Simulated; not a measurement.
# Al2O3: B on a Al site, part 2 of 4

What does B on a Al site do to the electrons of Al2O3 (R-3c host)? The defect is relaxed in a supercell and its densities are compared with the perfect crystal's.

DFT PBE, scalar-relativistic, plane waves, PAW.

## (3) Relaxing the defect cell

Atoms within 3.2 Å of the site are nudged at random by about 0.03 Å, and the nearest get small starting moments, so that symmetry and spin can break.

The input, input.yaml:

```yaml
crystal:
  lattice:
    - [-4.7605, -2.748476, 4.331867]
    - [4.7605, -2.748476, 4.331867]
    - [0.0, 5.496952, 4.331867]
  atoms:
    - { symbol: B, position: [0.3537553092, 0.3506004775, 0.3534504608], spin: 0.5 }
    - { symbol: Al, position: [0.85216, 0.85216, 0.35216] }
    - { symbol: Al, position: [0.85216, 0.35216, 0.85216] }
    - { symbol: Al, position: [0.35216, 0.85216, 0.85216] }
    - { symbol: Al, position: [0.1424766306, 0.1486245423, 0.1538393949] }
    - { symbol: Al, position: [0.64784, 0.64784, 0.14784] }
    - { symbol: Al, position: [0.64784, 0.14784, 0.64784] }
    - { symbol: Al, position: [0.14784, 0.64784, 0.64784] }
    - { symbol: Al, position: [0.6480007267, 0.1547382975, 0.1490397247] }
    - { symbol: Al, position: [0.1479039411, 0.6493719673, 0.1404941007] }
    - { symbol: Al, position: [0.1465523538, 0.1526860293, 0.6500394521] }
    - { symbol: Al, position: [0.64784, 0.64784, 0.64784] }
    - { symbol: Al, position: [0.85216, 0.35216, 0.35216] }
    - { symbol: Al, position: [0.35216, 0.85216, 0.35216] }
    - { symbol: Al, position: [0.35216, 0.35216, 0.85216] }
    - { symbol: Al, position: [0.85216, 0.85216, 0.85216] }
    - { symbol: O, position: [0.0861102107, 0.4046555883, 0.2475760576] }
    - { symbol: O, position: [0.59666, 0.90334, 0.25] }
    - { symbol: O, position: [0.59666, 0.40334, 0.75] }
    - { symbol: O, position: [0.09666, 0.90334, 0.75] }
    - { symbol: O, position: [0.2492255191, 0.0996824976, 0.4056383487] }
    - { symbol: O, position: [0.75, 0.59666, 0.40334] }
    - { symbol: O, position: [0.75, 0.09666, 0.90334] }
    - { symbol: O, position: [0.25, 0.59666, 0.90334] }
    - { symbol: O, position: [0.4016202071, 0.2545095736, 0.09755415] }
    - { symbol: O, position: [0.90334, 0.75, 0.09666] }
    - { symbol: O, position: [0.90334, 0.25, 0.59666] }
    - { symbol: O, position: [0.40334, 0.75, 0.59666] }
    - { symbol: O, position: [0.90334, 0.09666, 0.25] }
    - { symbol: O, position: [0.4047537992, 0.5943610604, 0.2481583073], spin: 0.5 }
    - { symbol: O, position: [0.40334, 0.09666, 0.75] }
    - { symbol: O, position: [0.90334, 0.59666, 0.75] }
    - { symbol: O, position: [0.75, 0.40334, 0.09666] }
    - { symbol: O, position: [0.25, 0.90334, 0.09666] }
    - { symbol: O, position: [0.2442064691, 0.4124194631, 0.5958587354], spin: 0.5 }
    - { symbol: O, position: [0.75, 0.90334, 0.59666] }
    - { symbol: O, position: [0.5991134405, 0.2507286269, 0.4037049315], spin: 0.5 }
    - { symbol: O, position: [0.09666, 0.75, 0.40334] }
    - { symbol: O, position: [0.09666, 0.25, 0.90334] }
    - { symbol: O, position: [0.59666, 0.75, 0.90334] }
magnetization:
  spin_polarized: true
basis:
  ecutwfc: 420
  fft_grid_basis: typed
kpoints:
  mp_grid: { grid: [3, 3, 3] }
hamiltonian:
  xc: pbe
  pseudopotentials: { kind: paw }
scf:
  occupations: { method: gaussian, width: 0.05 }
output:
  forces: true
  stress: false
  eigenvalues: false
  bader: false
  write_density: false
  volumetric_format: npy
  populations: true
relax:
  adjacent_minimum: "off"
  max_steps: 30
  f_tol: 0.05
```

Command:

```bash
dft run input.yaml --threads 4 --pin off --max-ram 10240MiB --backend cpu --events-out ev --progress --plain --runs-dir out
```

Log:

```text
settings of this run that can trade accuracy for cost: output.eigenvalues: false. Do not mix this run's numbers with those of runs without the same settings; the input reference describes each key
Warning: RAYON_NUM_THREADS=4 ignored (pool sized by the plan → 4); use --threads N
Engine: dft, aarch64-unknown-linux-gnu
[... 1 set-up line as earlier in the session ...]
Pseudopotential: B, paw, valence charge 3, recommended cutoff 420 eV (normal), B.paw
[... 3 set-up lines as earlier in the session ...]
  parameter kappa = 0.804
  parameter beta = 0.06672455060314922
  exchange = pbe_x(kappa = kappa, mu = beta*pi^2/3)
  correlation = pbe_c(beta = beta)
Crystal: 40 atoms, lattice volume = 340.072 Å³
Basis set: ecut = 420 eV, 6681 PW (Γ), exchange–correlation on 96×96×96 points (8 copies of the dense FFT grid, shifted against one another)
Bands: 137, of which v1, the nominal top of the filled ones, is band 96 counted from 1 (95 counted from 0)
Symmetry: 1 space group operations
Space group: P1 (ITA 1), of the structure as read, at distance tolerance 7.0e-5 Å
Magnetic group: BNS 1.1 (UNI 1), of the structure as read, at distance tolerance 7.0e-5 Å
k-points: 14 of 27 (time reversal used)
Non-local potential: B, projectors of the file, l = 0: 2, l = 1: 2, l = 2: 1
Non-local potential: Al, projectors of the file, l = 0: 2, l = 1: 2, l = 2: 1
Non-local potential: O, projectors of the file, l = 0: 2, l = 1: 2, l = 2: 1
PAW form: soft (Blöchl's): semilocal exchange-correlation on the pseudo side does not see the compensation charge
PAW one-centre angular grid: B, 110 points (default); XC on 64 Gauss nodes
PAW one-centre angular grid: Al, 110 points (default); XC on 64 Gauss nodes
PAW one-centre angular grid: O, 110 points (default); XC on 64 Gauss nodes
Initial density: superposition of atomic densities (chi_scale 0.1, normalization cell, long waves kept (reshape's long-wave potential 0.03 eV rms))
Starting moments: Σ|m| = 2 μB on 4 of 40 sites
Initial wavefunctions: pseudopotential atomic-orbital guess
Functional: x = pbe(κ = 0.804, μ = 0.2195149727645171), c = pbe(β = 0.06672455060314922)
SCF iter   1: F=—  HF=-21905.505754 eV  |F-HF|=—  |Δ(HF+E_count)|=         —  Δρ=6.87e-2 (↑6.32e-2 ↓6.87e-2)  dr2=5.53e1  dr2_m=5.90e-1  M=0.000 μB ∫|m|=0.324 μB  β_m=0.30  ethr=3.10e-3  ⟨swp⟩=6.5  Hψ=16920  notcnv=0  defer=456
preconditioner: auto → Resta (q_TF=auto, 2.480 Å⁻¹)  ε∞=3.3  [insulator: Δε(μ)=6.070 eV  Ē_g=18.227 eV  σ=0.050 eV  W_gap=1.00  n_scr=86 (ndim 8)  ℏωp=27.9 eV  f_vac=0.000  D(μ)=0.00/eV (n_scr^D=0)  ε∞_Penn≈3.3]
spin=Collinear: Resta preconditioning applied to the charge; magnetization (m = ρ↑ − ρ↓) channel mixes plain (no charge-response kernel on spin).
SCF iter   2: F=—  HF=-21893.248875 eV  |F-HF|=—  |Δ(HF+E_count)|=    1.23e1  Δρ=3.33e-2 (↑3.07e-2 ↓3.33e-2)  dr2=1.28e1  dr2_m=3.11e-1  M=0.000 μB ∫|m|=0.266 μB  β_m=0.30  ethr=3.10e-3  ⟨swp⟩=3.0  Hψ=7215  notcnv=0  defer=978
SCF iter   3: F=—  HF=-21890.401453 eV  |F-HF|=—  |Δ(HF+E_count)|=    2.85e0  Δρ=1.86e-2 (↑1.86e-2 ↓1.75e-2)  dr2=1.57e0  dr2_m=1.68e-1  M=0.000 μB ∫|m|=0.231 μB  β_m=0.30  ethr=3.10e-3  ⟨swp⟩=3.1  Hψ=6258  notcnv=0  defer=978
SCF iter   4: F=—  HF=-21890.352816 eV  |F-HF|=—  |Δ(HF+E_count)|=   4.86e-2  Δρ=6.20e-3 (↑5.32e-3 ↓6.20e-3)  dr2=4.02e-2  dr2_m=8.91e-2  M=0.000 μB ∫|m|=0.169 μB  β_m=0.30  ethr=8.18e-4  ⟨swp⟩=2.2  Hψ=4612  notcnv=0  defer=1006
SCF iter   5: F=—  HF=-21890.386513 eV  |F-HF|=—  |Δ(HF+E_count)|=   3.37e-2  Δρ=4.36e-3 (↑3.89e-3 ↓4.36e-3)  dr2=9.46e-3  dr2_m=4.87e-2  M=0.000 μB ∫|m|=0.133 μB  β_m=0.30  ethr=2.09e-5  ⟨swp⟩=2.7  Hψ=5129  notcnv=0  defer=1006
SCF iter   6: F=—  HF=-21890.402796 eV  |F-HF|=—  |Δ(HF+E_count)|=   1.63e-2  Δρ=3.02e-3 (↑3.02e-3 ↓2.97e-3)  dr2=1.86e-3  dr2_m=2.69e-2  M=0.000 μB ∫|m|=0.104 μB  β_m=0.30  ethr=4.93e-6  ⟨swp⟩=2.0  Hψ=4790  notcnv=0  defer=1006
SCF iter   7: F=—  HF=-21890.411122 eV  |F-HF|=—  |Δ(HF+E_count)|=   8.33e-3  Δρ=2.20e-3 (↑2.20e-3 ↓2.18e-3)  dr2=2.86e-4  dr2_m=1.49e-2  M=0.000 μB ∫|m|=0.082 μB  β_m=0.30  ethr=9.68e-7  ⟨swp⟩=2.0  Hψ=5481  notcnv=0  defer=1006
Mixer restart at iter 7: flushing history
spin-set hold released at iteration 7 (site moments contracting): the magnetisation degrees of freedom join the quasi-Newton model from the next iteration; the mixer history was flushed
SCF iter   8: F=—  HF=-21890.414484 eV  |F-HF|=—  |Δ(HF+E_count)|=   3.36e-3  Δρ=1.65e-3 (↑1.65e-3 ↓1.63e-3)  dr2=1.41e-4  dr2_m=8.35e-3  M=0.000 μB ∫|m|=0.064 μB  β_m=0.65  ethr=1.49e-7  ⟨swp⟩=2.2  Hψ=5591  notcnv=0  defer=1006
SCF iter   9: F=—  HF=-21890.418849 eV  |F-HF|=—  |Δ(HF+E_count)|=   4.36e-3  Δρ=1.11e-4 (↑1.11e-4 ↓9.96e-5)  dr2=1.02e-5  dr2_m=3.20e-5  M=0.000 μB ∫|m|=0.008 μB  β_m=0.80  ethr=7.33e-8  ⟨swp⟩=3.0  Hψ=7585  notcnv=0  defer=1006
SCF iter  10: F=—  HF=-21890.418892 eV  |F-HF|=—  |Δ(HF+E_count)|=   4.32e-5  Δρ=5.12e-5 (↑3.96e-5 ↓5.12e-5)  dr2=1.00e-5  dr2_m=3.51e-6  M=0.000 μB ∫|m|=0.003 μB  β_m=0.81  ethr=5.30e-9  ⟨swp⟩=3.1  Hψ=9092  notcnv=0
SCF iter  11: F=—  HF=-21890.418895 eV  |F-HF|=—  |Δ(HF+E_count)|=   2.69e-6  Δρ=2.20e-5 (↑2.20e-5 ↓1.57e-5)  dr2=2.48e-6  dr2_m=3.67e-7  M=0.000 μB ∫|m|=0.001 μB  β_m=0.74  ethr=5.22e-9  ⟨swp⟩=3.0  Hψ=8676  notcnv=0
SCF iter  12: F=-21890.418895 eV  HF=-21890.418895 eV  |F-HF|=8.12e-8  |Δ(HF+E_count)|=   1.14e-7  Δρ=6.45e-6 (↑6.45e-6 ↓3.21e-6)  dr2=1.59e-7  dr2_m=3.47e-8  M=0.000 μB ∫|m|=0.000 μB  ethr=1.29e-9  ⟨swp⟩=2.0  Hψ=6637  notcnv=0
WARN: the starting moments were not kept: the SCF closed with an absolute magnetisation of 2.5e-4 μB, where they sum to 2 μB in size (4 sites). That is at most 0.1 of that sum. Measured as dr2_m measures the in/out step, that magnetisation stands 1.0e-8 eV from none, at or under the dr2_threshold of 6.3e-5 eV: it is no larger than a step whose dr2_m would equal this threshold. The system may hold no moment; this SCF shows only that its start led to no more than that. To try another start: raise the starting moments (crystal.atoms[].spin, magnetization.per_species, magnetization.initial_magnetization, or on a non-collinear deck that types none of these the spinor_matrix: blocks that start its atoms; where the total moment is fixed, keep their sum and leave initial_magnetization as it is; typed ones take the place of any that the run laid by itself, positive ones on a crystal's lanthanoids without a Hubbard term where scf.initial_density.shell_occupations: [] is typed) or, if the notice of its spin-set hold's release reads "site moments contracting" or "site moments show no strong build", lengthen the hold (scf.mixing.spin_hold: { on: { confirm: 4 } }). Each may lead to a state that holds a moment. A second SCF, from the converged charge density, with the starting moments and any scf.initial_density.shell_occupations laid on it anew, would have followed, and was not run: the deck does not ask for one (magnetization.retry_lost_moments is false, the default). To let it run, set magnetization.retry_lost_moments: true and run the deck again, where that key's refused combinations let it; where memory then withholds it, that run's warning says so.
SCF 1 converged in 12 iterations: F = -21890.418895 eV  dr2 = 1.59e-7
relax step   1: F+E_penalty+E_count = -21890.41889461 eV  Δ(F+E_penalty+E_count) = +0.000e0 eV  max|allowed force component| = 2.403e0 eV/Å  Δτ_max = 0.0000 Å  (12 SCF iters, dr2 threshold 6.25e-5 eV, accepted)
[... 13 lines left out ...]
relax step   2: F+E_penalty+E_count = -21891.11180528 eV  Δ(F+E_penalty+E_count) = -6.929e-1 eV  max|allowed force component| = 1.501e0 eV/Å  Δτ_max = 0.0910 Å  (5 SCF iters, dr2 threshold 1.00e-4 eV, accepted)
[... 39 lines left out ...]
relax step   5: F+E_penalty+E_count = -21892.98160804 eV  Δ(F+E_penalty+E_count) = -6.760e-1 eV  max|allowed force component| = 1.459e0 eV/Å  Δτ_max = 0.2000 Å  (6 SCF iters, dr2 threshold 1.00e-4 eV, accepted)
[... 35 lines left out ...]
relax step   8: F+E_penalty+E_count = -21893.45622959 eV  Δ(F+E_penalty+E_count) = -1.678e-3 eV  max|allowed force component| = 2.784e-2 eV/Å  Δτ_max = 0.0084 Å  (7 SCF iters, accepted)
SCF converged after 7 iterations
Magnetization: 0.0000 μB (96.0000 up, 96.0000 down)
Absolute magnetization: 0.0000 μB (∫|ρ↑−ρ↓|, with the PAW one-centre terms)
Spin contamination: 0.0000 ħ² per cell (⟨S²⟩ above its minimum at these occupations)
Per-site moments (μB) at R_I (Å): [(2.3869759813985415e-8, 0.5842718943625357), (1.1435470705087486e-9, 0.7592381067349917), (1.2820317551195725e-9, 0.7592268030901526), (1.3420256668629218e-9, 0.7592170444026977), (-1.4639830972892507e-9, 0.7630614892749723), (9.814297334141533e-10, 0.7583159569047613), (1.3329501652983722e-9, 0.7583035004996546), (1.069102883006947e-9, 0.7583353303485844), (1.4937935233873712e-10, 0.7309701688841248), (1.1634596158269016e-11, 0.7309944717671397), (1.3668000463229731e-10, 0.7309570928166945), (1.925959482687599e-9, 0.7677889083115562), (2.532639082221367e-10, 0.7279679395658546), (4.029156624789631e-10, 0.7279275127804544), (2.746756042255714e-10, 0.7279275794473938), (1.322693091936156e-9, 0.7602210333192498), (3.678825926537316e-8, 0.7279679395658546), (-9.521692597662418e-9, 0.7645180864687474), (-9.9959057604741e-9, 0.7677717423745568), (-7.013360231903191e-9, 0.7602229960956846), (3.753168917748393e-8, 0.7279275127804544), (-1.0550953935429168e-8, 0.7677546835959453), (-8.633539971089899e-9, 0.7602210333192498), (-1.0453985608692681e-8, 0.7645350228531886), (3.810240318570558e-8, 0.7279275794473938), (-8.364663711529026e-9, 0.7602400736343883), (-9.590539663591287e-9, 0.764545938403483), (-1.0445295482777953e-8, 0.7677785944936911), (-9.302958576951124e-9, 0.7592381067349917), (-3.267644246186376e-8, 0.5842718943625357), (-7.85105172970105e-10, 0.7583035004996546), (-3.263591398613678e-9, 0.7647669945179698), (-3.217687021854423e-10, 0.7583159569047613), (-1.2755463879254108e-8, 0.7592170444026977), (-3.680042429854885e-8, 0.5842904337134444), (-4.687785139816098e-9, 0.7647574661556474), (-3.654387607229883e-8, 0.584341886767185), (1.7691645761658415e-9, 0.7583353303485844), (-1.2475505833031152e-8, 0.7592268030901526), (-4.4407619540641245e-9, 0.7647454605761143)]
Free energy (F): -21893.456230 eV
Harris-Foulkes:  -21893.456230 eV  (|F-HF|=6.55e-10)
Internal energy: -21893.456230 eV  (E = F + TS)
E sigma→0 (E₀):  -21893.456230 eV
Fermi energy:    10.815761 eV
--- Per-component energies (eV) ---
  E_band       = 220.580063
  E_kinetic    = 4752.132697
  E_local      = -8028.963716  (includes V_loc(G=0)·N_el)
  E_nonlocal   = 1301.269132
  E_hartree    = 2961.314496
  E_xc         = -2442.882057
  E_vxc        = -2792.252720  (∫ρ·V_xc dr)
  E_paw        = -10899.778822  (= ΣΔE_a)
  E_vpaw       = -934.295129  (= ΣTr[D̂ρ^β])
  E_aug_tail   = 0.060781  (compensation charges beyond the density's cutoff)
  E_ewald      = -9536.608740
  E_smearing   = -0.000000  (= −TS)
  E_closure    = 0.000000  (closes the sum)
  Σ components = -21893.456230   (vs F -21893.456230, Δ=0.00e0)
--- Forces (eV/Å), atoms counted from 1 ---
  atom   1  B     -0.00071674     0.00100534     0.02169158
  atom   2  Al    -0.00258755     0.00217306    -0.01237064
  atom   3  Al     0.00206708    -0.00131786    -0.01154043
  atom   4  Al    -0.00128839    -0.00172881    -0.01539682
  atom   5  Al     0.00246700    -0.00021819     0.02147550
  atom   6  Al    -0.00118357     0.02784361    -0.01712447
  atom   7  Al     0.02249501    -0.01540592    -0.01581015
  atom   8  Al    -0.02353002    -0.01221518    -0.01986870
  atom   9  Al     0.01783677     0.01209023     0.01864077
  atom  10  Al    -0.02193961     0.01090537     0.01533204
  atom  11  Al     0.00527264    -0.02190899     0.01658617
  atom  12  Al    -0.00192813    -0.00088642    -0.01403488
  atom  13  Al     0.01328058    -0.00008381     0.01464965
  atom  14  Al    -0.00870249     0.01407768     0.01010965
  atom  15  Al    -0.00438265    -0.01403718     0.01132361
  atom  16  Al    -0.00192333     0.00002277    -0.00399390
  atom  17  O     -0.00035960    -0.01273246    -0.00412972
  atom  18  O      0.00271575    -0.01164437    -0.00238313
  atom  19  O     -0.00866521     0.00422818     0.00318869
  atom  20  O      0.01044848    -0.00572457     0.00157460
  atom  21  O      0.00952173     0.00610048    -0.00386637
  atom  22  O      0.00348415    -0.00965903     0.00315160
  atom  23  O     -0.00058616     0.01307417     0.00017671
  atom  24  O      0.00950367     0.00611376    -0.00148413
  atom  25  O     -0.01263078     0.00593071    -0.00428396
  atom  26  O     -0.00883630    -0.00710103     0.00135185
  atom  27  O     -0.01078070     0.00585766    -0.00309076
  atom  28  O      0.00768878     0.00494629     0.00460205
  atom  29  O     -0.00732700     0.00374913    -0.00700491
  atom  30  O      0.01709108    -0.01308968    -0.00782073
  atom  31  O     -0.00486605     0.01125316    -0.00022506
  atom  32  O      0.00677554     0.00037851     0.01031019
  atom  33  O     -0.00729533    -0.00853318    -0.00120156
  atom  34  O      0.00079731    -0.00905739    -0.00573652
  atom  35  O      0.00094527     0.02023345    -0.00761716
  atom  36  O     -0.00143800     0.00476637     0.00963761
  atom  37  O     -0.01649305    -0.00815067    -0.00923095
  atom  38  O      0.01195422    -0.00267663     0.00068874
  atom  39  O      0.00432956     0.00551328    -0.00646020
  atom  40  O     -0.00122211    -0.00409163     0.01014323
  max |Σ_I F_I| component: 4.09e-5 eV/Å
--- Relaxed structure (8 steps of the walk, 8 accepted, 0 SCFs on fresh bases) ---
  F+E_penalty+E_count = -21893.45622959 eV   max|allowed force component| = 2.784e-2 eV/Å
  atoms:
    - { symbol: B, position: [0.41149995470164985, 0.4127114873102774, 0.4120338011843396] }
    - { symbol: Al, position: [0.852263812442694, 0.8546156828987791, 0.350451755654283] }
    - { symbol: Al, position: [0.8533961280109046, 0.35112977851969635, 0.8527951827988007] }
    - { symbol: Al, position: [0.34992639898349065, 0.8534952725223589, 0.8539663750552217] }
    - { symbol: Al, position: [0.1577935363725496, 0.15901925599087585, 0.15834870214674696] }
    - { symbol: Al, position: [0.6504142071079593, 0.6488173730981535, 0.1483438857571609] }
    - { symbol: Al, position: [0.6475967535145049, 0.1490176645335678, 0.6509538025038993] }
    - { symbol: Al, position: [0.14782689199840982, 0.6516466055851795, 0.6481528833276591] }
    - { symbol: Al, position: [0.6354577755345303, 0.15021525703239685, 0.14381790235048117] }
    - { symbol: Al, position: [0.14328136373246445, 0.6366949109165067, 0.14955879172110148] }
    - { symbol: Al, position: [0.14902164802082243, 0.14450193827171362, 0.6360147064836518] }
    - { symbol: Al, position: [0.6494017922875723, 0.6506261535270492, 0.6499469349086705] }
    - { symbol: Al, position: [0.8536552258696821, 0.3550209619533503, 0.3454509650112023] }
    - { symbol: Al, position: [0.3449263106177249, 0.8549208361763467, 0.35436226983857777] }
    - { symbol: Al, position: [0.35382422793820834, 0.3461351231886042, 0.8542387252948732] }
    - { symbol: Al, position: [0.8528996215067074, 0.8541214155366452, 0.8534381235623488] }
    - { symbol: O, position: [0.0809219846644213, 0.40262088274912805, 0.23287936455258956] }
    - { symbol: O, position: [0.5904769239167651, 0.9016548298222076, 0.25246543500765717] }
    - { symbol: O, position: [0.5965296188985382, 0.40454724952250193, 0.7493115359283822] }
    - { symbol: O, position: [0.09643927899084181, 0.9013888347892871, 0.7507977559264253] }
    - { symbol: O, position: [0.2323339835001902, 0.08216755875109585, 0.40194469686314327] }
    - { symbol: O, position: [0.7487820018358735, 0.5977354441836237, 0.40387330848870917] }
    - { symbol: O, position: [0.7502470382506434, 0.09765714606746345, 0.9007016145035838] }
    - { symbol: O, position: [0.25193474634852164, 0.5916877882329977, 0.9010013858932238] }
    - { symbol: O, position: [0.4013875141561356, 0.23356417292910006, 0.08149915131581315] }
    - { symbol: O, position: [0.9001669499957369, 0.7514531140163154, 0.09697486455851295] }
    - { symbol: O, position: [0.9004545084804447, 0.25314411157101596, 0.5910032398720976] }
    - { symbol: O, position: [0.40332560851447835, 0.7499919061227374, 0.5970733826152657] }
    - { symbol: O, position: [0.8879954421434871, 0.1011567235097327, 0.25043006565971004] }
    - { symbol: O, position: [0.41001610229835417, 0.5701671396411918, 0.27258086505016355] }
    - { symbol: O, position: [0.4022306938258875, 0.09552389866186045, 0.7400865781417634] }
    - { symbol: O, position: [0.9043102509691567, 0.5965072806120465, 0.7499846817480349] }
    - { symbol: O, position: [0.7395320053053223, 0.4034464627786299, 0.09483543004406875] }
    - { symbol: O, position: [0.24989832477916848, 0.8892120239961145, 0.10050026474334506] }
    - { symbol: O, position: [0.27204135818891745, 0.4112305145779142, 0.5694933774979358] }
    - { symbol: O, position: [0.7494584431906216, 0.9055091154294491, 0.5958344043759932] }
    - { symbol: O, position: [0.5689776059611511, 0.2732454447644161, 0.4105527940494748] }
    - { symbol: O, position: [0.09430309062422643, 0.7407519358140342, 0.4027754031898314] }
    - { symbol: O, position: [0.09994326894631733, 0.25114002498758414, 0.8885271751169738] }
    - { symbol: O, position: [0.5953062146749221, 0.7506648032080492, 0.9048320809582816] }
--- Löwdin populations: 40 sites ---
  site symbol       q [e]    m [muB]
     0      B      2.3362     0.0000
     1     Al      1.7073     0.0000
     2     Al      1.7073     0.0000
     3     Al      1.7073     0.0000
     4     Al      1.7142    -0.0000
     5     Al      1.7069     0.0000
     6     Al      1.7069     0.0000
     7     Al      1.7069     0.0000
     8     Al      1.6971    -0.0000
     9     Al      1.6971    -0.0000
    10     Al      1.6971    -0.0000
    11     Al      1.7208     0.0000
    12     Al      1.7098    -0.0000
    13     Al      1.7098     0.0000
    14     Al      1.7098    -0.0000
    15     Al      1.7025     0.0000
    16      O      6.8459     0.0000
    17      O      6.7950    -0.0000
    18      O      6.8010    -0.0000
    19      O      6.8020    -0.0000
    20      O      6.8459     0.0000
    21      O      6.8010    -0.0000
    22      O      6.8020    -0.0000
    23      O      6.7950    -0.0000
    24      O      6.8459     0.0000
    25      O      6.8020    -0.0000
    26      O      6.7950    -0.0000
    27      O      6.8010    -0.0000
    28      O      6.7927    -0.0000
    29      O      6.5544    -0.0000
    30      O      6.7992    -0.0000
    31      O      6.7965    -0.0000
    32      O      6.7992    -0.0000
    33      O      6.7927    -0.0000
    34      O      6.5544    -0.0000
    35      O      6.7965    -0.0000
    36      O      6.5545    -0.0000
    37      O      6.7992     0.0000
    38      O      6.7927    -0.0000
    39      O      6.7965    -0.0000
  spilling = 0.007826 (of n_electrons = 192.000000)
settings of this run that can trade accuracy for cost: output.eigenvalues: false. Do not mix this run's numbers with those of runs without the same settings; the input reference describes each key
```

Run time: 5.5 min. Hardware: 4 threads of Arm Neoverse V1, shared host; peak memory 1.7 GiB.

```
step  energy from step 1 (eV)  largest force component (eV/Å)
   1                    0.000                           2.403
   2                   -0.693                           1.501
   3                   -1.362                           1.616
   4                   -1.887                           1.799
   5                   -2.563                           1.459
   6                   -2.956                           0.424
   7                   -3.036                           0.075
   8                   -3.037                           0.028
```

[end of part 2 of 4]
